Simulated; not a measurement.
# WS2: the equilibrium cell, part 2 of 3

Aim: relax the cell and atoms of WS2.

unnamed code; DFT HSE06, scalar-relativistic, plane waves, PAW.

**3. Relaxing cell and atoms**

Input file input.yaml:

```yaml
crystal:
  lattice:
    - [3.18422289, 0.0, 0.0]
    - [-1.59211145, 2.75761792, 0.0]
    - [0.0, 0.0, 12.97828236]
  atoms:
    - { symbol: W, position: [0.33333333, 0.66666667, 0.25] }
    - { symbol: W, position: [0.66666667, 0.33333333, 0.75] }
    - { symbol: S, position: [0.33333333, 0.66666667, 0.62980494] }
    - { symbol: S, position: [0.66666667, 0.33333333, 0.12980494] }
    - { symbol: S, position: [0.33333333, 0.66666667, 0.87019506] }
    - { symbol: S, position: [0.66666667, 0.33333333, 0.37019506] }
basis:
  ecutwfc: 420
kpoints:
  mp_grid: { grid: [12, 12, 2] }
hamiltonian:
  xc: hse06
scf:
  occupations: { method: gaussian, width: 0.02 }
output:
  forces: true
  stress: true
  eigenvalues: true
relax:
  adjacent_minimum: "off"
  f_tol: 0.005
  max_steps: 80
  cell: { stress_tol: 0.05 }
```

On the command line:

```console
> dft run input.yaml --threads 8 --pin off --max-ram 20480MiB --backend cpu --events-out ev --progress --plain --runs-dir out
```

What it wrote:

```text
Warning: RAYON_NUM_THREADS=8 ignored (pool sized by the plan → 8); use --threads N
Engine: dft, x86_64-unknown-linux-gnu
Pseudopotentials: kind: paw
Pseudopotential: W, paw, valence charge 14, recommended cutoff 420 eV (normal), W.paw
Pseudopotential: S, paw, valence charge 6, recommended cutoff 420 eV (normal), S.paw
Functional definition: HSE06
  parameter a = 0.25
  parameter omega = 0.11/bohr
  exchange = pbe_x - a*pbe_x_sr(omega) + a*exact_x_sr(omega)
  correlation = pbe_c
Crystal: 6 atoms, lattice volume = 113.961 Å³
Basis set: ecut = 420 eV, 2263 PW (Γ), exchange–correlation on 48×48×180 points (8 copies of the dense FFT grid, shifted against one another)
Bands: 32, of which v1, the nominal top of the filled ones, is band 26 counted from 1 (25 counted from 0)
Symmetry: 24 space group operations
Space group: P63/mmc (ITA 194), of the structure as read, at distance tolerance 4.8e-5 Å
k-points: 38 of 288
Non-local potential: W, projectors of the file, l = 0: 3, l = 1: 2, l = 2: 2, l = 3: 1
Non-local potential: S, projectors of the file, l = 0: 2, l = 1: 2, l = 2: 2
PAW form: soft (Blöchl's): semilocal exchange-correlation on the pseudo side does not see the compensation charge
PAW frozen core: W, regenerated for the run's functional, and the local potential with it (the file was generated under x = pbe(κ = 0.804, μ = 0.2195149727645171), c = pbe(β = 0.06672455060314922))
PAW frozen core: S, regenerated for the run's functional, and the local potential with it (the file was generated under x = pbe(κ = 0.804, μ = 0.2195149727645171), c = pbe(β = 0.06672455060314922))
PAW one-centre angular grid: W, 590 points (default); XC on 64 Gauss nodes
PAW one-centre angular grid: S, 110 points (default); XC on 64 Gauss nodes
Initial density: superposition of atomic densities (neutral atoms: chi_scale 0, normalization atom), corrected by the library's trained network
Initial wavefunctions: pseudopotential atomic-orbital guess
Functional: x = pbe(κ = 0.804, μ = 0.2195149727645171), c = pbe(β = 0.06672455060314922), warm-up for x = pbe(κ = 0.804, μ = 0.2195149727645171) + 0.25 (exact − pbe) at short range (hse, ω = 0.20786987370883472 Å⁻¹), c = pbe(β = 0.06672455060314922); HSE06 as pw.x's `hse` composes it (authors' and Libxc's form: `xc: wpbeh`)
SCF iter   1: F=—  HF=-24382.828358 eV  |F-HF|=—  |Δ(HF+E_count)|=         —  Δρ=5.49e-3  dr2=1.40e-2  ethr=1.77e-3  ⟨swp⟩=5.6  Hψ=5083  notcnv=0
preconditioner: auto → none  [insulator: Δε(μ)=1.202 eV  Ē_g=8.403 eV  σ=0.020 eV  W_gap=1.00  n_scr=26 (ndim 8)  ℏωp=20.9 eV  f_vac=0.046  D(μ)=0.00/eV (n_scr^D=0)]
SCF iter   2: F=—  HF=-24382.833155 eV  |F-HF|=—  |Δ(HF+E_count)|=   4.80e-3  Δρ=2.53e-3  dr2=2.54e-3  ethr=2.70e-5  ⟨swp⟩=4.6  Hψ=3596  notcnv=0  defer=15
SCF iter   3: F=—  HF=-24382.837558 eV  |F-HF|=—  |Δ(HF+E_count)|=   4.40e-3  Δρ=1.51e-3  dr2=6.23e-3  ethr=4.88e-6  ⟨swp⟩=4.3  Hψ=3371  notcnv=0  defer=2  recentre
SCF iter   4: F=—  HF=-24382.836995 eV  |F-HF|=—  |Δ(HF+E_count)|=   5.63e-4  Δρ=7.31e-4  dr2=5.28e-4  ethr=4.88e-6  ⟨swp⟩=4.1  Hψ=3181  notcnv=0  defer=1
iter 5 solved again at ethr=1.06e-8 eV; its pass at ethr=1.02e-6 eV (dr2=5.52e-6 eV) is discarded
SCF iter   5: F=—  HF=-24382.837299 eV  |F-HF|=—  |Δ(HF+E_count)|=   3.04e-4  Δρ=1.10e-4  dr2=6.85e-6  ethr=1.06e-8  ⟨swp⟩=4.2  Hψ=5511  notcnv=0
SCF iter   6: F=—  HF=-24382.837309 eV  |F-HF|=—  |Δ(HF+E_count)|=   1.01e-5  Δρ=1.63e-5  dr2=1.33e-7  ethr=1.06e-8  ⟨swp⟩=3.1  Hψ=2895  notcnv=0
SCF iter   7: F=—  HF=-24382.837310 eV  |F-HF|=—  |Δ(HF+E_count)|=   4.49e-7  Δρ=3.37e-6  dr2=1.22e-8  ethr=2.55e-10  ⟨swp⟩=3.3  Hψ=3188  notcnv=0
SCF iter   8: F=—  HF=-24382.837310 eV  |F-HF|=—  |Δ(HF+E_count)|=   2.87e-8  Δρ=6.81e-7  dr2=4.69e-10  ethr=2.34e-11  ⟨swp⟩=3.3  Hψ=2873  notcnv=0
SCF iter   9: F=-24382.837310 eV  HF=-24382.837310 eV  |F-HF|=9.09e-11  |Δ(HF+E_count)|=   3.03e-9  Δρ=1.20e-7  dr2=1.46e-11  ethr=1.16e-12 (applied; sched 1.00e-12)  ⟨swp⟩=3.8  Hψ=2948  notcnv=0
SCF 1 converged in 9 iterations: F = -24382.837310 eV  dr2 = 1.46e-11
Initial density: handed on by an earlier stage of this run
Initial wavefunctions: those handed on with the density
Functional: x = pbe(κ = 0.804, μ = 0.2195149727645171) + 0.25 (exact − pbe) at short range (hse, ω = 0.20786987370883472 Å⁻¹), c = pbe(β = 0.06672455060314922); HSE06 as pw.x's `hse` composes it (authors' and Libxc's form: `xc: wpbeh`)
Exchange kernel: α = 0.2500, screened, ω = 0.2079 Å⁻¹, Wigner–Seitz truncation, v(0) = 1046.9172 eV·Å³, q-mesh 12×12×2, nearest image of the exchange supercell L = 25.96 Å, pair-density grid 15×15×60, without the augmentation charges, whose exchange is taken in its separable form by FFT convolution over the k-point mesh (sized by the pseudopotential files, 20×20×90 at the most), smooth part of the exact exchange by density-matrix convolution
Frozen-core exchange: fock
iter 1 solved again at ethr=1.24e-4 eV; its pass at ethr=1.00e-1 eV (dr2=6.45e-2 eV) is discarded
SCF iter   1: F=—  HF=-24386.924682 eV  |F-HF|=—  |Δ(HF+E_count)|=         —  Δρ=6.61e-3  dr2=8.76e-2  ethr=1.24e-4  ⟨swp⟩=4.0  Hψ=5651  notcnv=0
preconditioner: auto → none  [insulator: Δε(μ)=1.729 eV  Ē_g=9.827 eV  σ=0.020 eV  W_gap=1.00  n_scr=26 (ndim 8)  ℏωp=20.9 eV  f_vac=0.044  D(μ)=0.00/eV (n_scr^D=0)]
SCF iter   2: F=—  HF=-24386.921562 eV  |F-HF|=—  |Δ(HF+E_count)|=   3.12e-3  Δρ=5.27e-3  dr2=1.18e-1  ethr=1.24e-4  ⟨swp⟩=4.0  Hψ=3766  notcnv=0
SCF iter   3: F=—  HF=-24386.900775 eV  |F-HF|=—  |Δ(HF+E_count)|=   2.08e-2  Δρ=1.86e-3  dr2=5.18e-3  ethr=1.24e-4  ⟨swp⟩=4.0  Hψ=3215  notcnv=0
SCF iter   4: F=—  HF=-24386.913021 eV  |F-HF|=—  |Δ(HF+E_count)|=   1.22e-2  Δρ=1.21e-3  dr2=1.86e-3  ethr=7.50e-6  ⟨swp⟩=4.0  Hψ=3475  notcnv=0
SCF iter   5: F=—  HF=-24386.912535 eV  |F-HF|=—  |Δ(HF+E_count)|=   4.86e-4  Δρ=3.84e-4  dr2=1.17e-4  ethr=3.46e-6  ⟨swp⟩=3.0  Hψ=2422  notcnv=0
SCF iter   6: F=—  HF=-24386.912927 eV  |F-HF|=—  |Δ(HF+E_count)|=   3.92e-4  Δρ=1.55e-4  dr2=3.26e-5  ethr=1.56e-7  ⟨swp⟩=4.1  Hψ=3215  notcnv=0
SCF iter   7: F=-24386.912919 eV  HF=-24386.912919 eV  |F-HF|=2.13e-7  |Δ(HF+E_count)|=   8.39e-6  Δρ=1.84e-5  dr2=1.71e-6  ethr=6.02e-8  ⟨swp⟩=3.0  Hψ=2610  notcnv=0
SCF 2 stopped early in 7 iterations: F = -24386.912919 eV  dr2 = 1.71e-6
  Residual-converged pass: ⟨swp⟩=4.2  Hψ=3864  notcnv=0  max |occ|·‖R‖ = 6.6e-6 eV (tolerance 6.7e-6 eV)  dr2=1.63e-6  dr2_onsite=6.89e-9  max |Δocc| = 0.0e0
hybrid outer 1: dexx = +1.604e-2 eV, tail = 1.91e-5 eV
Exchange kernel: α = 0.2500, screened, ω = 0.2079 Å⁻¹, Wigner–Seitz truncation, v(0) = 1046.9172 eV·Å³, q-mesh 12×12×2, nearest image of the exchange supercell L = 25.96 Å, pair-density grid 15×15×60, without the augmentation charges, whose exchange is taken in its separable form by FFT convolution over the k-point mesh (sized by the pseudopotential files, 20×20×90 at the most), smooth part of the exact exchange by density-matrix convolution
Frozen-core exchange: fock
SCF iter   1: F=—  HF=-24386.912891 eV  |F-HF|=—  |Δ(HF+E_count)|=         —  Δρ=4.68e-5  dr2=1.25e-6  ethr=1.84e-7  ⟨swp⟩=4.4  Hψ=3369  notcnv=0
preconditioner: auto → none  [insulator: Δε(μ)=1.721 eV  Ē_g=9.770 eV  σ=0.020 eV  W_gap=1.00  n_scr=26 (ndim 8)  ℏωp=20.9 eV  f_vac=0.045  D(μ)=0.00/eV (n_scr^D=0)]
SCF iter   2: F=—  HF=-24386.912891 eV  |F-HF|=—  |Δ(HF+E_count)|=   4.23e-7  Δρ=1.88e-5  dr2=2.56e-7  ethr=2.21e-9  ⟨swp⟩=3.2  Hψ=2983  notcnv=0
SCF iter   3: F=—  HF=-24386.912892 eV  |F-HF|=—  |Δ(HF+E_count)|=   9.19e-7  Δρ=5.59e-6  dr2=4.55e-8  ethr=3.30e-10  ⟨swp⟩=4.4  Hψ=3017  notcnv=0
SCF iter   4: F=—  HF=-24386.912892 eV  |F-HF|=—  |Δ(HF+E_count)|=   1.04e-8  Δρ=9.38e-7  dr2=8.04e-9  ethr=8.19e-11  ⟨swp⟩=3.0  Hψ=2583  notcnv=0
SCF iter   5: F=—  HF=-24386.912892 eV  |F-HF|=—  |Δ(HF+E_count)|=   6.37e-8  Δρ=1.47e-6  dr2=1.06e-9  ethr=2.08e-12  ⟨swp⟩=5.2  Hψ=3797  notcnv=0
SCF iter   6: F=—  HF=-24386.912892 eV  |F-HF|=—  |Δ(HF+E_count)|=  2.84e-10  Δρ=2.42e-7  dr2=1.13e-9  ethr=1.74e-12  ⟨swp⟩=2.1  Hψ=2207  notcnv=0
SCF iter   7: F=—  HF=-24386.912892 eV  |F-HF|=—  |Δ(HF+E_count)|=   5.30e-9  Δρ=4.70e-7  dr2=3.75e-10  ethr=1.27e-12 (applied; sched 1.00e-12)  ⟨swp⟩=4.7  Hψ=2996  notcnv=0
SCF iter   8: F=-24386.912892 eV  HF=-24386.912892 eV  |F-HF|=1.82e-11  |Δ(HF+E_count)|=  8.00e-11  Δρ=2.42e-8  dr2=9.53e-11  ethr=1.00e-12  ⟨swp⟩=2.9  Hψ=2264  notcnv=0
SCF 3 stopped early in 8 iterations: F = -24386.912892 eV  dr2 = 9.53e-11
  Residual-converged pass: ⟨swp⟩=3.1  Hψ=2874  notcnv=0  max |occ|·‖R‖ = 2.4e-7 eV (tolerance 2.5e-7 eV)  dr2=9.47e-11  dr2_onsite=1.23e-14  max |Δocc| = 0.0e0
hybrid outer 2: dexx = +1.538e-6 eV, tail = 8.11e-9 eV, Δε = 1.22e-3 eV (about 2.37e-5 eV left of the loop's levels), ΔF = 2.93e-3 eV/Å (tail 2.99e-4)
Exchange kernel: α = 0.2500, screened, ω = 0.2079 Å⁻¹, Wigner–Seitz truncation, v(0) = 1046.9172 eV·Å³, q-mesh 12×12×2, nearest image of the exchange supercell L = 25.96 Å, pair-density grid 15×15×60, without the augmentation charges, whose exchange is taken in its separable form by FFT convolution over the k-point mesh (sized by the pseudopotential files, 20×20×90 at the most), smooth part of the exact exchange by density-matrix convolution
Frozen-core exchange: fock
SCF iter   1: F=—  HF=-24386.912892 eV  |F-HF|=—  |Δ(HF+E_count)|=         —  Δρ=1.06e-6  dr2=6.42e-10  ethr=7.80e-11  ⟨swp⟩=7.0  Hψ=3701  notcnv=0
preconditioner: auto → none  [insulator: Δε(μ)=1.721 eV  Ē_g=9.769 eV  σ=0.020 eV  W_gap=1.00  n_scr=26 (ndim 8)  ℏωp=20.9 eV  f_vac=0.045  D(μ)=0.00/eV (n_scr^D=0)]
SCF iter   2: F=-24386.912892 eV  HF=-24386.912892 eV  |F-HF|=3.64e-12  |Δ(HF+E_count)|=  2.04e-10  Δρ=2.51e-7  dr2=4.00e-11  ethr=1.18e-12  ⟨swp⟩=3.1  Hψ=2771  notcnv=0
SCF 4 converged in 2 iterations: F = -24386.912892 eV  dr2 = 4.00e-11
  Residual-converged pass: ⟨swp⟩=3.2  Hψ=3059  notcnv=0  max |occ|·‖R‖ = 1.6e-7 eV (tolerance 1.6e-7 eV)  dr2=3.92e-11  dr2_onsite=2.94e-12  max |Δocc| = 0.0e0
hybrid outer 3: dexx = +3.281e-10 eV, tail = 9.01e-11 eV, Δε = 3.00e-5 eV (about 3.33e-6 eV left of the loop's levels), ΔF = 9.48e-6 eV/Å (tail 2.66e-5)
relax step   1: F+E_penalty+E_count = -24386.91289173 eV  Δ(F+E_penalty+E_count) = +0.000e0 eV  max|allowed force component| = 2.769e-1 eV/Å  Δτ_max = 0.0000 Å  P = -2.527 GPa  Ω = 113.961 Å³  (26 SCF iters, accepted)
[... from here on, the SCF cycles and remarks between the steps are left out ...]
relax step   2: F+E_penalty+E_count = -24386.92376264 eV  Δ(F+E_penalty+E_count) = -1.087e-2 eV  max|allowed force component| = 9.364e-4 eV/Å  Δτ_max = 0.0353 Å  P = +2.268 GPa  Ω = 113.034 Å³  energy of the carried Pulay correction = +2.251e-4 eV  (17 SCF iters, accepted)
relax step   3: F+E_penalty+E_count = -24386.94682637 eV  Δ(F+E_penalty+E_count) = -2.306e-2 eV  max|allowed force component| = 6.339e-3 eV/Å  Δτ_max = 0.0178 Å  P = +0.318 GPa  Ω = 115.753 Å³  energy of the carried Pulay correction = -4.300e-4 eV  (16 SCF iters, accepted)
relax step   4: F+E_penalty+E_count = -24386.94975655 eV  Δ(F+E_penalty+E_count) = -2.930e-3 eV  max|allowed force component| = 3.010e-2 eV/Å  Δτ_max = 0.0214 Å  P = +0.203 GPa  Ω = 117.483 Å³  energy of the carried Pulay correction = -8.389e-4 eV  (17 SCF iters, accepted)
relax step   5: F+E_penalty+E_count = -24386.95218683 eV  Δ(F+E_penalty+E_count) = -2.430e-3 eV  max|allowed force component| = 3.539e-3 eV/Å  Δτ_max = 0.0274 Å  P = +0.033 GPa  Ω = 119.775 Å³  energy of the carried Pulay correction = -1.371e-3 eV  (18 SCF iters, accepted)
relax step   6: F+E_penalty+E_count = -24386.95266856 eV  Δ(F+E_penalty+E_count) = -4.817e-4 eV  max|allowed force component| = 1.565e-2 eV/Å  Δτ_max = 0.0231 Å  P = +0.095 GPa  Ω = 121.632 Å³  energy of the carried Pulay correction = -1.795e-3 eV  (18 SCF iters, accepted)
relax step   7: F+E_penalty+E_count = -24386.95266464 eV  Δ(F+E_penalty+E_count) = +3.923e-6 eV  max|allowed force component| = 2.914e-3 eV/Å  Δτ_max = 0.0051 Å  P = -0.005 GPa  Ω = 122.136 Å³  energy of the carried Pulay correction = -1.909e-3 eV  (17 SCF iters, accepted)
relax step   8: F+E_penalty+E_count = -24386.95258914 eV  Δ(F+E_penalty+E_count) = +7.550e-5 eV  max|allowed force component| = 1.298e-3 eV/Å  Δτ_max = 0.0055 Å  P = +0.005 GPa  Ω = 122.599 Å³  energy of the carried Pulay correction = -2.013e-3 eV  (16 SCF iters, accepted)
relax step   9: F+E_penalty+E_count = -24386.95573702 eV  Δ(F+E_penalty+E_count) = -3.148e-3 eV  max|allowed force component| = 1.041e-3 eV/Å  Δτ_max = 0.0000 Å  P = +0.020 GPa  Ω = 122.599 Å³  stress off target by 5.65e-2 GPa  SCF on the basis re-selected at this cell (its energy is not comparable with the rows above)  (10 SCF iters)
relax step  10: F+E_penalty+E_count = -24386.95570495 eV  Δ(F+E_penalty+E_count) = +3.207e-5 eV  max|allowed force component| = 4.354e-3 eV/Å  Δτ_max = 0.0146 Å  P = +0.036 GPa  Ω = 123.851 Å³  energy of the carried Pulay correction = -2.911e-4 eV  (17 SCF iters, accepted)
relax step  11: F+E_penalty+E_count = -24386.95556113 eV  Δ(F+E_penalty+E_count) = +1.438e-4 eV  max|allowed force component| = 4.167e-3 eV/Å  Δτ_max = 0.0093 Å  P = +0.001 GPa  Ω = 124.701 Å³  energy of the carried Pulay correction = -4.919e-4 eV  (17 SCF iters, accepted)
relax step  12: F+E_penalty+E_count = -24386.95549990 eV  Δ(F+E_penalty+E_count) = +6.123e-5 eV  max|allowed force component| = 1.179e-3 eV/Å  Δτ_max = 0.0032 Å  P = +0.029 GPa  Ω = 124.957 Å³  energy of the carried Pulay correction = -5.525e-4 eV  (16 SCF iters, accepted)
relax step  13: F+E_penalty+E_count = -24386.95612042 eV  Δ(F+E_penalty+E_count) = -6.205e-4 eV  max|allowed force component| = 1.231e-3 eV/Å  Δτ_max = 0.0000 Å  P = +0.029 GPa  Ω = 124.957 Å³  stress off target by 4.73e-2 GPa  SCF on the basis re-selected at this cell (its energy is not comparable with the rows above)  (9 SCF iters)
basis re-selected at this cell: Δ(F+E_penalty+E_count) = -6.205e-4 eV, ΔP = -0.001 GPa vs the last step (what re-selecting the basis moved, of the pressure what is left beyond the Pulay correction that the steps carried, after the strain that the cell walked since its last selection, with what the two solves' SCF thresholds leave and, on support functions, any second-order correction that the steps lacked; it is no measure of the basis error at this ecutwfc). The dense FFT grid was sized anew with the basis: this SCF ran on 24×24×100 points, the steps before it on 24×24×96, so part of this shift can come from that change (see relax.cell in the input reference). This SCF's stress stands 4.73e-2 GPa from its target on what of the cell is left free (relax.cell.stress_tol is 5.00e-2 GPa) and its largest allowed force component is 1.23e-3 eV/Å (relax.f_tol is 5.00e-3 eV/Å): within both
hybrid SCF converged: 2 outer / 9 inner (+0 warm-up), last move |dexx| = 5.03e-10 eV, tail = 7.01e-11 eV
Stability not checked: this state was not tested for a lower state beside it, because the functional holds exact exchange (a hybrid, or Hartree-Fock), whose exchange loop this test does not read (fock_operator; see scf.lower_state_search)
Free energy (F): -24386.956120 eV
Frozen-core exchange: fock
Harris-Foulkes:  -24386.956120 eV  (|F-HF|=5.82e-9)
Internal energy: -24386.956120 eV  (E = F + TS)
E sigma→0 (E₀):  -24386.956120 eV
Fermi energy:    9.504578 eV
--- Per-component energies (eV) ---
  E_band       = -591.933470
  E_kinetic    = 1330.262515
  E_local      = -5159.193830  (includes V_loc(G=0)·N_el)
  E_nonlocal   = 115.878546
  E_hartree    = 2152.817124
  E_xc         = -738.288233
  E_vxc        = -662.317402  (∫ρ·V_xc dr)
  E_exx        = -126.802279  (= α·E_x^exact, valence–valence)
  E_paw        = -19587.608107  (= ΣΔE_a)
  E_vpaw       = -268.592873  (= ΣTr[D̂ρ^β])
  E_aug_tail   = -0.000119  (compensation charges beyond the density's cutoff)
  E_ewald      = -2367.802668
  E_core_change = -6.219070  (= ΣΔE_core)
  E_smearing   = -0.000000  (= −TS)
  E_closure    = 0.000000  (closes the sum)
  Σ components = -24386.956120   (vs F -24386.956120, Δ=0.00e0)
--- Forces (eV/Å), atoms counted from 1 ---
  atom   1  W      0.00000000     0.00000000     0.00000000
  atom   2  W      0.00000000    -0.00000000     0.00000000
  atom   3  S     -0.00000000     0.00000000     0.00123145
  atom   4  S      0.00000000     0.00000000     0.00123145
  atom   5  S     -0.00000000     0.00000000    -0.00123145
  atom   6  S      0.00000000     0.00000000    -0.00123145
  max |Σ_I F_I| component: 7.70e-34 eV/Å
--- Stress (GPa, compression-positive) ---
        0.047312       0.000000       0.000000
       -0.000000       0.047312       0.000000
        0.000000       0.000000      -0.008711
  P = ⅓ Tr σ = 0.0286 GPa (0.286 kbar)
--- Band table (eV; the first three rows and the last of 38) ---
  k-point 0: bands = ["-69.5538", "-69.5538", "-32.4677", "-32.4676", "-32.2434", "-32.2434", "-32.2434", "-32.2434", "-8.3643", "-8.3395", "-6.5038", "-6.4499", "0.8171", "1.0399", "4.8700", "4.8700", "4.8710", "4.8710", "5.3453", "6.0779", "6.3508", "6.3508", "6.3549", "6.3549", "7.8823", "8.4213", "11.9151", "11.9151", "11.9164", "11.9164", "12.0635", "12.0635"]
[... 3 lines left out ...]
--- Relaxed structure (11 steps of the walk, 11 accepted, 2 SCFs on fresh bases) ---
  F+E_penalty+E_count = -24386.95612042 eV   max|allowed force component| = 1.231e-3 eV/Å   (the final SCF, on the basis selected at the relaxed cell)
  cell:  # Å, volume = 124.9567 Å³
    - [3.1576406010202387, 2.86265233811497e-9, 0.0]
    - [-1.578820302989249, 2.734596975073363, 0.0]
    - [0.0, 0.0, 14.471167278852448]
  atoms:
    - { symbol: W, position: [0.33333333333333337, 0.6666666666666667, 0.25] }
    - { symbol: W, position: [0.6666666666666667, 0.33333333333333337, 0.75] }
    - { symbol: S, position: [0.33333333333333337, 0.6666666666666667, 0.6423454166328593] }
    - { symbol: S, position: [0.6666666666666667, 0.33333333333333337, 0.1423454166328594] }
    - { symbol: S, position: [0.33333333333333337, 0.6666666666666667, 0.8576545833671407] }
    - { symbol: S, position: [0.6666666666666667, 0.33333333333333337, 0.3576545833671408] }
```

It took 13 min on 8 threads of Intel Xeon Platinum 8259CL at 2.50GHz (Skylake/Cascade Lake), shared host; peak memory 6.4 GiB.

Step by step:

| step | energy from step 1 (eV/cell) | largest force component (eV/Å) | pressure (GPa) | volume (Å³) |
| --- | --- | --- | --- | --- |
| 1 | 0.0000 | 0.2769 | -2.53 | 113.96 |
| 2 | -0.0109 | 0.0009 | 2.27 | 113.03 |
| 3 | -0.0339 | 0.0063 | 0.32 | 115.75 |
| 4 | -0.0369 | 0.0301 | 0.20 | 117.48 |
| 5 | -0.0393 | 0.0035 | 0.03 | 119.77 |
| 6 | -0.0398 | 0.0157 | 0.09 | 121.63 |
| 7 | -0.0398 | 0.0029 | 0.00 | 122.14 |
| 8 | -0.0397 | 0.0013 | 0.00 | 122.60 |
| 9 | -0.0428 | 0.0010 | 0.02 | 122.60 |
| 10 | -0.0428 | 0.0044 | 0.04 | 123.85 |
| 11 | -0.0427 | 0.0042 | 0.00 | 124.70 |
| 12 | -0.0426 | 0.0012 | 0.03 | 124.96 |
| 13 | -0.0432 | 0.0012 | 0.03 | 124.96 |

Step 1 is the start. Steps 9, 13 each repeat the geometry before them on a plane-wave basis chosen anew, so the energy can jump there without any move.

|  | before | after | change |
| --- | --- | --- | --- |
| a (Å) | 3.184 | 3.158 | -0.8 % |
| b (Å) | 3.184 | 3.158 | -0.8 % |
| c (Å) | 12.978 | 14.471 | +11.5 % |
| volume (Å³/atom) | 18.99 | 20.83 | +9.6 % |
| shortest distance (Å) | 2.411 | 2.398 | -0.5 % |
| space group (0.01 Å) | P6_3/mmc | P6_3/mmc | same |

The end holds layers, chains or molecules that no bond joins, and this functional has no dispersion term, so the space between them comes out too large.

The run keeps the 24 symmetry operations of the start, so it could not have lowered the symmetry.

(Part 2 of 3 ends here.)
